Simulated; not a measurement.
**C₂H₇BNO radical: single points with varied inputs**

Aim: run C₂H₇BNO radical under a spread of inputs, and see what each costs and gives.

The runs use an electronic-structure code, Gaussian basis; the settings change from run to run.

### Step 1. The relaxed structure

The structure was relaxed beforehand with PBE0-D4 in a triple-zeta def2 set.

SMILES `CN(C)[B]O`, 12 atoms, charge 0, spin multiplicity 2.

Atoms are counted from 1 here; the program's logs count them from 0.

Bond lengths: C1–N2 1.444 Å, C1–H6 1.096 Å, C1–H7 1.092 Å, C1–H8 1.096 Å, N2–C3 1.443 Å, N2–B4 1.397 Å, C3–H9 1.097 Å, C3–H10 1.090 Å, C3–H11 1.097 Å, B4–O5 1.353 Å, O5–H12 0.965 Å. Angles: N2–C1–H6 111.2°, N2–C1–H7 111.2°, N2–C1–H8 111.1°, H6–C1–H7 107.6°, H6–C1–H8 107.9°, H7–C1–H8 107.6°, C1–N2–C3 113.8°, C1–N2–B4 124.5°, C3–N2–B4 121.7°, N2–C3–H9 111.1°, N2–C3–H10 109.5°, N2–C3–H11 111.1°, H9–C3–H10 108.6°, H9–C3–H11 107.8°, H10–C3–H11 108.6°, N2–B4–O5 129.0°, B4–O5–H12 116.2°.

Coordinates:

```xyz
12
charge 0, multiplicity 2
C    -1.0628   -0.1726    0.3966
N     0.2737    0.0485   -0.1045
C     1.2408   -0.9104    0.3727
B     0.6325    1.0836   -0.9707
O    -0.1442    2.0547   -1.5037
H    -1.0897   -0.1146    1.4911
H    -1.7593    0.5733    0.0086
H    -1.4368   -1.1605    0.1030
H     1.3144   -0.8867    1.4670
H     2.2193   -0.6786   -0.0467
H     0.9657   -1.9302    0.0767
H    -1.0768    2.0382   -1.2561
```

### Step 2. wB97X-V/ANO-RCC-VTZP

Set apart from the defaults: restricted open-shell orbitals, finite nuclei, high accuracy, the search for lower states set to off.

Input file in.yaml:

```yaml
crystal:
  periodic: [false, false, false]
  atoms:
    - {symbol: C, position_ang: [-1.062770, -0.172614, 0.396605]}
    - {symbol: N, position_ang: [0.273742, 0.048500, -0.104526]}
    - {symbol: C, position_ang: [1.240803, -0.910354, 0.372705]}
    - {symbol: B, position_ang: [0.632477, 1.083612, -0.970678]}
    - {symbol: O, position_ang: [-0.144216, 2.054707, -1.503729]}
    - {symbol: H, position_ang: [-1.089662, -0.114646, 1.491134]}
    - {symbol: H, position_ang: [-1.759262, 0.573309, 0.008592]}
    - {symbol: H, position_ang: [-1.436802, -1.160508, 0.102988]}
    - {symbol: H, position_ang: [1.314376, -0.886673, 1.466976]}
    - {symbol: H, position_ang: [2.219340, -0.678565, -0.046682]}
    - {symbol: H, position_ang: [0.965682, -1.930208, 0.076727]}
    - {symbol: H, position_ang: [-1.076809, 2.038241, -1.256111]}
basis:
  gaussian: {orbitals: ANO-RCC-VTZP, nuclear_model: gaussian}
magnetization: {spin_polarized: false, initial_magnetization: 1}
hamiltonian: {xc: {name: wB97X-V}}
accuracy: high
scf: {lower_state_search: off}
```

Command:

```bash
$ dft run in.yaml --threads 2 --pin off --events-out ev --progress --plain --max-ram 32768MiB --backend cpu
```

What it wrote:

```text
Functional definition: wB97X-V
  name "wB97X-V"
  cite "Mardirossian & Head-Gordon, Phys. Chem. Chem. Phys. 16, 9904 (2014) doi:10.1039/C3CP54374A"
  cite "Becke, J. Chem. Phys. 107, 8554 (1997) doi:10.1063/1.475007"
  cite "Vydrov & Van Voorhis, J. Chem. Phys. 133, 244103 (2010) doi:10.1063/1.3521275"
  parameter omega = 0.3/bohr
  parameter cx = 0.167
  parameter cx1 = 0.603
  parameter cx2 = 1.194
  parameter css0 = 0.556
  parameter css1 = -0.257
  parameter cos0 = 1.219
  parameter cos1 = -1.850
  parameter b = 6.0
  parameter c = 0.01
  exchange = spin_sum(e_x_unif_sr(omega)*poly(b97_u_x, 1 - cx, cx1, cx2)) + cx*exact_x_sr(omega) + exact_x_lr(omega)
  correlation = spin_sum(e_c_pw_same_spin*poly(b97_u_same, css0, css1))
      + integral(e_c_pw_opposite_spin*poly(b97_u_opposite, cos0, cos1)) + vv10(b, c)
these checks for a lower state are left out or cut short: stability, starts, cluster_reference, orbital_swaps, neighbouring_geometries, increment
4852 factors; integrals over basis functions are off by at most 3.0e-9 eV
662 factors; integrals over basis functions are off by at most 1.7e-9 eV
mean field evaluation 1: about -6399.1355 eV, gradient 5.6e1 eV
mean field evaluation 2: about -6399.2776 eV, gradient 5.6e1 eV
mean field evaluation 4: about -6405.4944 eV, gradient 4.8e0 eV
mean field evaluation 8: about -6405.5611 eV, gradient 5.9e-1 eV
mean field evaluation 16: about -6405.5619 eV, gradient 2.8e-4 eV
mean field -6405.56193848 eV, -235.4000593933 hartree, gradient 1.9e-8 eV, S^2 0.750000; 0 other end points of the search recorded, 0 dependent functions left out
reference -6405.56193855 eV, -235.4000593958 hartree; 20, 19 occupied and 228, 229 virtual orbitals, 4852 factors
Total energy: -6405.56193855 eV, -235.4000593958 hartree
Relativity: scalar
Checks for a lower state left out: stability, starts, cluster_reference, orbital_swaps, neighbouring_geometries, increment
```

It took 2.3 min on 2 threads of AMD EPYC 7R13, shared host; peak memory 2.5 GiB.

### Step 3. RPA/aug-cc-pVTZ

Changes to in.yaml since step 2:

```diff
@@ -16,6 +16,5 @@
 basis:
-  gaussian: {orbitals: ANO-RCC-VTZP, nuclear_model: gaussian}
-magnetization: {spin_polarized: false, initial_magnetization: 1}
-hamiltonian: {xc: {name: wB97X-V}}
-accuracy: high
-scf: {lower_state_search: off}
+  gaussian: {orbitals: aug-cc-pVTZ}
+magnetization: {spin_polarized: true, initial_magnetization: 1}
+hamiltonian: {xc: {name: HSE06}}
+correlation: {method: rpa}
```

Command:

```bash
$ dft run in.yaml --threads 2 --pin off --events-out ev --progress --plain --max-ram 32768MiB --backend cuda --devices 0, --max-vram 18GiB
```

What it wrote, cut to the lines that bear on the results:

```text
Functional definition: HSE06
  name "HSE06"
  cite "Heyd, Scuseria & Ernzerhof, J. Chem. Phys. 118, 8207 (2003) doi:10.1063/1.1564060"
  cite "Krukau, Vydrov, Izmaylov & Scuseria, J. Chem. Phys. 125, 224106 (2006) doi:10.1063/1.2404663"
  cite "Heyd & Scuseria, J. Chem. Phys. 120, 7274 (2004) doi:10.1063/1.1668634"
  cite "Ernzerhof & Perdew, J. Chem. Phys. 109, 3313 (1998) doi:10.1063/1.476928"
  cite "Perdew, Burke & Ernzerhof, Phys. Rev. Lett. 77, 3865 (1996) doi:10.1103/PhysRevLett.77.3865"
  parent pbe
[...]
  # The whole range is PBE's own exchange, as in plane waves. The composition of these papers is wPBEh.
[...]
2220 factors; integrals over basis functions are off by at most 1.1e-3 eV
159 factors; integrals over basis functions are off by at most 1.0e-6 eV
[...]
mean field -6396.13169064 eV, -235.0535041772 hartree, gradient 5.0e-6 eV, S^2 0.753357; 0 other end points of the search recorded, 0 dependent functions left out
5 core orbitals not correlated: weight in the atoms' cores, before any rotation towards them, 1.000 or more for the frozen orbitals, at most 0.000 for the correlated occupied ones
reference -6364.40243232 eV, -233.8874754407 hartree; 15, 14 occupied and 371, 372 virtual orbitals, 2220 factors
Total energy: -6401.50534850 eV, -235.2509824611 hartree
```

It took 8.5 s on 1 × H100 (card shared with other runs) with 2 threads of AMD EPYC 7R13, shared host; peak host memory 2.2 GiB.

⟨S²⟩ 0.753.

### Step 4. wB97X-V/x2c-TZVPPall

Options: charge +1, multiplicity 1, atoms shaken by 0.08 Å, density fitting with cc-pVTZ-jkfit, the search for lower states set to full.

Input file in.yaml:

```yaml
crystal:
  periodic: [false, false, false]
  atoms:
    - {symbol: C, position_ang: [-1.109885, -0.221903, 0.499792]}
    - {symbol: N, position_ang: [0.210311, -0.142231, -0.226409]}
    - {symbol: C, position_ang: [1.272866, -0.852082, 0.292426]}
    - {symbol: B, position_ang: [0.597686, 1.245269, -0.995349]}
    - {symbol: O, position_ang: [-0.029193, 2.082650, -1.672168]}
    - {symbol: H, position_ang: [-1.095477, 0.005857, 1.591064]}
    - {symbol: H, position_ang: [-1.695491, 0.639154, 0.014395]}
    - {symbol: H, position_ang: [-1.496722, -1.187969, 0.103672]}
    - {symbol: H, position_ang: [1.192340, -0.923034, 1.460258]}
    - {symbol: H, position_ang: [2.291389, -0.702121, 0.019917]}
    - {symbol: H, position_ang: [0.796313, -2.015357, -0.029122]}
    - {symbol: H, position_ang: [-0.921212, 2.088181, -1.262002]}
basis:
  gaussian: {orbitals: x2c-TZVPPall, fitting: {mean_field: cc-pVTZ-jkfit}}
total_charge: 1
hamiltonian: {xc: {name: wB97X-V}}
scf: {lower_state_search: full}
output: {forces: true}
```

Command:

```bash
$ dft run in.yaml --threads 2 --pin off --events-out ev --progress --plain --max-ram 32768MiB --backend cpu
```

What it wrote, cut to the lines that bear on the results:

```text
Functional definition: wB97X-V
  name "wB97X-V"
  cite "Mardirossian & Head-Gordon, Phys. Chem. Chem. Phys. 16, 9904 (2014) doi:10.1039/C3CP54374A"
  cite "Becke, J. Chem. Phys. 107, 8554 (1997) doi:10.1063/1.475007"
  cite "Vydrov & Van Voorhis, J. Chem. Phys. 133, 244103 (2010) doi:10.1063/1.3521275"
[...]
      + integral(e_c_pw_opposite_spin*poly(b97_u_opposite, cos0, cos1)) + vv10(b, c)
605 factors; integrals over basis functions are off by at most 7.2e-1 eV
605 factors; integrals over basis functions are off by at most 5.8e-7 eV
[...]
mean field -6395.54640034 eV, -235.0319951553 hartree, gradient 4.7e-5 eV, S^2 0.000000; 0 other end points of the search recorded, 0 dependent functions left out
[...]
reference -6395.54639824 eV, -235.0319950781 hartree; 19, 19 occupied and 234, 234 virtual orbitals, 605 factors
Total energy: -6395.54639824 eV, -235.0319950781 hartree
[...]
Atom 2 at     1.272866    -0.852082     0.292426 Å, force    -2.085819    -6.774157     3.300642 eV/Å
Atom 3 at     0.597686     1.245269    -0.995349 Å, force    -2.296281    -6.223757     4.093615 eV/Å
Atom 4 at    -0.029193     2.082650    -1.672168 Å, force    -0.510218     1.745258    -1.033379 eV/Å
Atom 5 at    -1.095477     0.005857     1.591064 Å, force     0.312177    -0.769339    -0.738019 eV/Å
Atom 6 at    -1.695491     0.639154     0.014395 Å, force     0.153253    -1.499470     0.824615 eV/Å
Atom 7 at    -1.496722    -1.187969     0.103672 Å, force    -0.144768     0.537591     1.002728 eV/Å
Atom 8 at     1.192340    -0.923034     1.460258 Å, force     0.515995     0.383091    -1.963118 eV/Å
Atom 9 at     2.291389    -0.702121     0.019917 Å, force     0.452772     0.318990    -0.786131 eV/Å
Atom 10 at     0.796313    -2.015357    -0.029122 Å, force     2.398009     2.561851     1.015034 eV/Å
Atom 11 at    -0.921212     2.088181    -1.262002 Å, force    -0.168386     0.638120    -0.671603 eV/Å
Dipole moment:    -0.029549     0.373691    -0.030056 e Å
```

Run time: 10 s. Hardware: 2 threads of AMD EPYC 7R13, shared host; peak memory 0.74 GiB.

Largest force 7.819 eV/Å.

### Step 5. rPW86-PBE/6-31++G**

Set apart from the defaults: atoms shaken by 0.03 Å, D3(BJ) dispersion.

Input file in.yaml:

```yaml
crystal:
  periodic: [false, false, false]
  atoms:
    - {symbol: C, position_ang: [-1.050112, -0.175745, 0.424043]}
    - {symbol: N, position_ang: [0.282217, 0.029766, -0.069819]}
    - {symbol: C, position_ang: [1.222103, -0.903160, 0.361283]}
    - {symbol: B, position_ang: [0.694931, 1.068965, -0.974275]}
    - {symbol: O, position_ang: [-0.127065, 2.067706, -1.478289]}
    - {symbol: H, position_ang: [-1.098833, -0.130200, 1.479243]}
    - {symbol: H, position_ang: [-1.787032, 0.603252, 0.013380]}
    - {symbol: H, position_ang: [-1.467366, -1.195535, 0.116691]}
    - {symbol: H, position_ang: [1.325777, -0.921820, 1.480454]}
    - {symbol: H, position_ang: [2.203769, -0.733844, -0.030785]}
    - {symbol: H, position_ang: [0.978907, -1.931086, 0.027844]}
    - {symbol: H, position_ang: [-1.084607, 2.039298, -1.247632]}
basis:
  gaussian: {orbitals: "6-31++G**"}
magnetization: {spin_polarized: true, initial_magnetization: 1}
hamiltonian: {xc: {name: rPW86-PBE}, dispersion: d3bj}
```

The command is unchanged.

What it wrote:

```text
Functional definition: rPW86-PBE
  name "rPW86-PBE"
  cite "Murray, Lee & Langreth, J. Chem. Theory Comput. 5, 2754 (2009) doi:10.1021/ct900365q"
  cite "Perdew, Burke & Ernzerhof, Phys. Rev. Lett. 77, 3865 (1996) doi:10.1103/PhysRevLett.77.3865"
  parent pbe
  exchange = rpw86_x
  correlation = pbe_c
1353 factors; their error is unknown
mean field evaluation 1: about -6394.3326 eV, gradient 6.9e1 eV
mean field evaluation 2: about -6298.7135 eV, gradient 1.4e2 eV
mean field evaluation 4: about -6414.5730 eV, gradient 1.5e1 eV
mean field evaluation 8: about -6415.4283 eV, gradient 2.3e-1 eV
mean field evaluation 16: about -6415.3584 eV, gradient 2.8e-3 eV
mean field -6415.35836189 eV, -235.7600713136 hartree, gradient 1.3e-5 eV, S^2 0.753323; 0 other end points of the search recorded, 0 dependent functions left out
reference -6415.35854960 eV, -235.7600782116 hartree; 20, 19 occupied and 117, 118 virtual orbitals, 1353 factors
Total energy: -6415.58763785 eV, -235.7684970496 hartree
```

Run time: 8 s. Hardware: 2 threads of AMD EPYC 7R13, shared host; peak memory 0.34 GiB.

⟨S²⟩ 0.753.

(Part 1 of 2 ends here.)
